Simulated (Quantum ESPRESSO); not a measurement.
In3Cu:

```xyz
4
Lattice="4.4828 0.0000 0.0000 0.0000 4.4828 0.0000 0.0000 0.0000 4.4828" Properties=species:S:1:pos:R:3 pbc="T T T"
In    2.2414    2.2414    0.0000
In    2.2414    0.0000    2.2414
In    0.0000    2.2414    2.2414
Cu    0.0000    0.0000    0.0000
```

The cell comes from a database or a generator and needn't be the stable form of this composition.

```yaml
Program: Quantum ESPRESSO 7.5
Task: single point
Functional: PBE
Potentials_or_basis: SSSP 1.3 efficiency PBE
Cutoff: 748 eV
Density_cutoff: 5987 eV
k_mesh: 6 × 6 × 6
Occupations: fermi-dirac, width 0.05 eV
Spin: no spin polarisation
```

On this cell: pressure 0.5 GPa; largest force zero by symmetry; band gap on the k mesh none (metal or under the smearing width).

The same run follows on a disturbed copy (atoms moved at random, drawn with an rms of 0.05 Å):

```xyz
4
Lattice="4.4828 0.0000 0.0000 0.0000 4.4828 0.0000 0.0000 0.0000 4.4828" Properties=species:S:1:pos:R:3 pbc="T T T"
In    2.2569    2.1915    0.0047
In    2.2282   -0.0096    2.2197
In    0.0280    2.2437    2.2558
Cu   -0.0056   -0.0182    0.0083
```

Question: What changes?

Answer: The energy (extrapolated to zero smearing) moves by +0.9 meV/atom; pressure 0.5 GPa; largest force 0.120 eV/Å; band gap on the k mesh none (metal or under the smearing width).

Forces on the atoms (eV/Å):
```
In   0.049  0.067 -0.044
In   0.082 -0.068  0.045
In  -0.120  0.007  0.003
Cu  -0.011 -0.007 -0.004
```

Timing: of two timed runs behind this (PBE single point; inputs of 4 atoms), the shorter needed 77 s of wall time and the longer 6 min, on one thread of Arm Neoverse V1. Launch command: `OMP_NUM_THREADS=1 pw.x -in pw.in > pw.out`. The hosts were shared with other jobs, which can slow a run.
